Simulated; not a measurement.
# CHClGe+ (doublet): one geometry, many settings

What do other methods and options give for CHClGe+ (doublet) at this geometry, and how long do they take?

Computed with an electronic-structure code, Gaussian basis. Level: the settings change from run to run.

15 further runs of the same task are left out: 1 for a mislabelled method, 6 that didn't finish, 8 set aside as unsound or not needed.

**1. The geometry**

The geometry is a PBE0/def2-TZVP stationary point (not a proven minimum) of the parent state, kept for this charge and spin. No spin-orbit coupling is included. The filled d shell of Ge may be among the frozen orbitals whatever the setting's name suggests; the logs give the count.

4 atoms, charge 1, spin multiplicity 2.

Atoms are counted from 1 here; the program's logs count them from 0.

Bond lengths: C1–Ge2 1.736 Å, C1–H4 1.087 Å, Ge2–Cl3 2.126 Å. Angles: Ge2–C1–H4 133.7°, C1–Ge2–Cl3 129.0°.

**2. CISD/def2-SVP**

in.yaml reads:

```yaml
crystal:
  periodic: [false, false, false]
  atoms:
    - {symbol: C, position_ang: [0.000000, -0.791461, 1.828783]}
    - {symbol: Ge, position_ang: [0.000000, 0.259438, 0.447116]}
    - {symbol: Cl, position_ang: [0.000000, -0.245771, -1.618173]}
    - {symbol: H, position_ang: [0.000000, -0.621301, 2.902599]}
basis:
  gaussian: {orbitals: def2-SVP}
total_charge: 1
magnetization: {spin_polarized: false, initial_magnetization: 1}
correlation: {active_space: {ras: {orbitals: [7, 1, 41], electrons: 15, max_holes: 2, max_particles: 2}, fixed_orbitals: true}}
```

The run is started by

```
> dft run in.yaml --threads 1 --pin off --events-out ev --progress --plain --max-ram 2393MiB
```

The log of the run:

```text
Functional definition: HF
  name "HF"
  cite "Fock, Z. Phys. 61, 126 (1930) doi:10.1007/BF01340294"
  parent pbe
  exchange = exact_x
  correlation = 0
671 factors; integrals over basis functions are off by at most 1.1e-3 eV
mean field evaluation 1: about -69997.9010 eV, gradient 2.5e1 eV
mean field evaluation 2: about -69997.9310 eV, gradient 2.5e1 eV
mean field evaluation 4: about -70000.2600 eV, gradient 3.9e0 eV
mean field evaluation 8: about -70000.3758 eV, gradient 7.9e-1 eV
mean field evaluation 16: about -70000.3952 eV, gradient 1.1e-6 eV
mean field evaluation 32: about -69983.2424 eV, gradient 4.2e1 eV
mean field evaluation 64: about -69999.2416 eV, gradient 7.4e-1 eV
mean field evaluation 96: about -69988.9790 eV, gradient 8.6e0 eV
mean field -70000.39520031 eV, -2572.4670756395 hartree, gradient 1.1e-6 eV, S^2 0.750000; 6 other end points of the search recorded, 0 dependent functions left out
reference -70000.39520031 eV, -2572.4670756395 hartree; 28, 27 occupied and 41, 42 virtual orbitals, 671 factors
state -70008.86809577 eV, -2572.7784488045 hartree
Total energy: -70008.86809577 eV, -2572.7784488045 hartree
```

Run time: 18 s. Hardware: 1 thread of Intel Xeon 6975P-C, shared host.

From the report: 111,647 determinants.

**3. CCSD(T)/cc-pVDZ**

in.yaml reads:

```yaml
crystal:
  periodic: [false, false, false]
  atoms:
    - {symbol: C, position_ang: [0.000000, -0.791461, 1.828783]}
    - {symbol: Ge, position_ang: [0.000000, 0.259438, 0.447116]}
    - {symbol: Cl, position_ang: [0.000000, -0.245771, -1.618173]}
    - {symbol: H, position_ang: [0.000000, -0.621301, 2.902599]}
basis:
  gaussian: {orbitals: cc-pVDZ}
total_charge: 1
magnetization: {spin_polarized: true, initial_magnetization: 1}
hamiltonian: {xc: {name: PBE}}
correlation: {method: ccsd_t, electrons: outside_noble_gas}
scf: {omitted_lower_state_checks: [cluster_reference]}
```

Launched as before.

The log of the run (excerpt; [...] marks lines left out):

```text
Functional definition: PBE
  name "PBE"
  cite "Perdew, Burke & Ernzerhof, Phys. Rev. Lett. 77, 3865 (1996) doi:10.1103/PhysRevLett.77.3865"
  parent pbe
[...]
700 factors; integrals over basis functions are off by at most 6.9e-4 eV
[...]
mean field -70066.82689470 eV, -2574.9083953792 hartree, gradient 2.5e-6 eV, S^2 0.798306; 7 other end points of the search recorded, 0 dependent functions left out
20 core orbitals not correlated: weight in the atoms' cores, before any rotation towards them, 0.998 or more for the frozen orbitals, at most 0.001 for the correlated occupied ones
reference -70010.72874597 eV, -2572.8468264381 hartree; 8, 7 occupied and 36, 37 virtual orbitals, 700 factors
second order -9.36540053 eV of doubles, -0.63328193 eV of singles
cycle   1  -9.64523250 eV  change    3.4e-1 eV  update   1.4e-1
[...]
cycle  17  -10.22040186 eV  change    4.2e-6 eV  update   5.2e-6
perturbative correction -0.48536078 eV, -0.0178366798 hartree
Total energy: -70021.43450861 eV, -2573.2402559585 hartree
Checks for a lower state left out: cluster_reference
```

Run time: 8 s. Hardware: 1 thread of Intel Xeon 6975P-C, shared host.

From the report: ⟨S²⟩ of the determinant 0.798 (pure doublet: 0.75); correlation -10.7058 eV; T1 0.026; largest double amplitude 0.18. The orbitals are Kohn-Sham ones, so correlation energy and T1 don't compare with those on Hartree-Fock orbitals.

**4. CCSD(T)/cc-pVDZ**

Changes to in.yaml since step 3:

```diff
@@ -13,2 +13 @@
 correlation: {method: ccsd_t, electrons: outside_noble_gas}
-scf: {omitted_lower_state_checks: [cluster_reference]}
```

Same command.

The log of the run (excerpt; [...] marks lines left out):

```text
Functional definition: PBE
  name "PBE"
  cite "Perdew, Burke & Ernzerhof, Phys. Rev. Lett. 77, 3865 (1996) doi:10.1103/PhysRevLett.77.3865"
  parent pbe
[...]
700 factors; integrals over basis functions are off by at most 6.9e-4 eV
[...]
mean field -70066.82689470 eV, -2574.9083953792 hartree, gradient 2.5e-6 eV, S^2 0.798306; 7 other end points of the search recorded, 0 dependent functions left out
20 core orbitals not correlated: weight in the atoms' cores, before any rotation towards them, 0.998 or more for the frozen orbitals, at most 0.001 for the correlated occupied ones
reference -70010.72874597 eV, -2572.8468264381 hartree; 8, 7 occupied and 36, 37 virtual orbitals, 700 factors
second order -9.36540053 eV of doubles, -0.63328193 eV of singles
cycle   1  -9.64523250 eV  change    3.4e-1 eV  update   1.4e-1
[...]
cycle  17  -10.22040186 eV  change    4.2e-6 eV  update   5.2e-6
perturbative correction -0.48536078 eV, -0.0178366798 hartree
Total energy: -70021.43450861 eV, -2573.2402559585 hartree
```

Run time: 8.5 s. Hardware: 1 thread of Intel Xeon 6975P-C, shared host.

From the report: ⟨S²⟩ of the determinant 0.798 (pure doublet: 0.75); correlation -10.7058 eV; T1 0.026; largest double amplitude 0.18. The orbitals are Kohn-Sham ones, so correlation energy and T1 don't compare with those on Hartree-Fock orbitals.

**5. CCSD/cc-pVDZ**

Changes to in.yaml since step 4:

```diff
@@ -10,4 +10,6 @@
 total_charge: 1
-magnetization: {spin_polarized: true, initial_magnetization: 1}
-hamiltonian: {xc: {name: PBE}}
-correlation: {method: ccsd_t, electrons: outside_noble_gas}
+magnetization: {spin_polarized: false, initial_magnetization: 1}
+hamiltonian: {xc: {name: PBE0}}
+correlation: {method: ccsd, electrons: valence}
+accuracy: high
+scf: {lower_state_search: off}
```

Same command.

The log of the run (excerpt; [...] marks lines left out):

```text
Functional definition: PBE0
  name "PBE0"
  cite "Adamo & Barone, J. Chem. Phys. 110, 6158 (1999) doi:10.1063/1.478522"
  cite "Perdew, Burke & Ernzerhof, Phys. Rev. Lett. 77, 3865 (1996) doi:10.1103/PhysRevLett.77.3865"
  parent pbe
[...]
1347 factors; integrals over basis functions are off by at most 4.4e-9 eV
[...]
mean field -70069.03319820 eV, -2574.9894755374 hartree, gradient 4.4e-8 eV, S^2 0.750000; 0 other end points of the search recorded, 0 dependent functions left out
15 core orbitals not correlated: weight in the atoms' cores, before any rotation towards them, 1.000 or more for the frozen orbitals, at most 0.000 for the correlated occupied ones
reference -70011.12539180 eV, -2572.8614029036 hartree; 13, 12 occupied and 36, 37 virtual orbitals, 1347 factors
second order -9.80937768 eV of doubles, -0.47697572 eV of singles
cycle   1  -10.09373737 eV  change    1.8e-1 eV  update   1.3e-1
[...]
cycle  35  -10.62801686 eV  change    1.7e-9 eV  update   1.4e-9
Total energy: -70021.75340866 eV, -2573.2519753193 hartree
Checks for a lower state left out: stability, starts, cluster_reference, orbital_swaps, neighbouring_geometries, increment
```

Wall time 11 s (1 thread of Intel Xeon 6975P-C, shared host); peak memory 0.3 GiB.

From the report: correlation -10.6280 eV; T1 0.019; largest double amplitude 0.19. The orbitals are Kohn-Sham ones, so correlation energy and T1 don't compare with those on Hartree-Fock orbitals.

**6. CCSD(T) on ROHF/cc-pVDZ**

Changes to in.yaml since step 5:

```diff
@@ -11,5 +11,5 @@
 magnetization: {spin_polarized: false, initial_magnetization: 1}
-hamiltonian: {xc: {name: PBE0}}
-correlation: {method: ccsd, electrons: valence}
+correlation: {method: ccsd_t, electrons: outside_noble_gas, diis_vectors: 1}
 accuracy: high
-scf: {lower_state_search: off}
+scf: {omitted_lower_state_checks: [cluster_reference]}
+output: {forces: true}
```

The command is unchanged.

The log of the run (excerpt; [...] marks lines left out):

```text
Functional definition: HF
  name "HF"
  cite "Fock, Z. Phys. 61, 126 (1930) doi:10.1007/BF01340294"
  parent pbe
[...]
1347 factors; integrals over basis functions are off by at most 4.4e-9 eV
[...]
mean field -70011.75429823 eV, -2572.8845147883 hartree, gradient 1.4e-8 eV, S^2 0.750000; 9 other end points of the search recorded, 0 dependent functions left out
20 core orbitals not correlated: weight in the atoms' cores, before any rotation towards them, 0.998 or more for the frozen orbitals, at most 0.001 for the correlated occupied ones
reference -70011.75429823 eV, -2572.8845147883 hartree; 8, 7 occupied and 36, 37 virtual orbitals, 1347 factors
second order -8.46629318 eV of doubles, -0.05850171 eV of singles
cycle   1  -9.10727901 eV  change   -5.8e-1 eV  update   1.1e-1
[...]
cycle  99  -9.62051671 eV  change   3.8e-10 eV  update   1.8e-9
perturbative correction -0.42621867 eV, -0.0156632471 hartree
[...]
Total energy: -70021.80103360 eV, -2573.2537255034 hartree
Atom 0 at     0.000000    -0.791461     1.828783 Å, force    -0.000000    -2.187435     2.188556 eV/Å
Atom 1 at     0.000000     0.259438     0.447116 Å, force     0.000000     1.859303    -3.715089 eV/Å
Atom 2 at     0.000000    -0.245771    -1.618173 Å, force    -0.000000     0.246731     0.831963 eV/Å
Atom 3 at     0.000000    -0.621301     2.902599 Å, force     0.000000     0.081400     0.694569 eV/Å
Dipole moment:     0.000000     0.085303     0.679388 e Å
Checks for a lower state left out: cluster_reference
```

It took 37 s on 1 thread of Intel Xeon 6975P-C, shared host; peak memory 0.39 GiB.

From the report: correlation -10.0467 eV; T1 0.038; largest double amplitude 0.19.

**7. The runs in one table**

Where basis and cores are those of an earlier RCCSDT(Q)/cc-pVDZ run (-70021.8925 eV), and the state is the same kind, the miss against it is given.

| level | correlated | functions | energy (eV) | from RCCSDT(Q) (meV) | time |
| --- | --- | --- | --- | --- | --- |
| CISD/def2-SVP | outside noble gas | 69 | -70008.8681 |  | 18 s |
| CCSD(T)/cc-pVDZ (on PBE orbitals) | outside noble gas | 64 | -70021.4345 | 458.0 | 8 s |
| CCSD(T)/cc-pVDZ (on PBE orbitals) | outside noble gas | 64 | -70021.4345 | 458.0 | 8.5 s |
| CCSD/cc-pVDZ (on PBE0 orbitals) | valence | 64 | -70021.7534 |  | 11 s |
| CCSD(T) on ROHF/cc-pVDZ | outside noble gas | 64 | -70021.8010 | 91.5 | 37 s |

**8. What came out**

| quantity | value |
| --- | --- |
| runs | 5 |
| quickest | CCSD(T)/cc-pVDZ (on PBE orbitals), 8 s |
| slowest | CCSD(T) on ROHF/cc-pVDZ, 37 s |

In words: Total energies in different bases, with other cores or another treatment of relativity can't be set against each other. CCSD(T) on ROHF/cc-pVDZ took 5 times as long as CCSD(T)/cc-pVDZ (on PBE orbitals); the jobs differ in more than the method. Among the correlated runs with a miss given, it spans +91 to +458 meV. Cores frozen from Kohn-Sham orbitals shift the total energy.
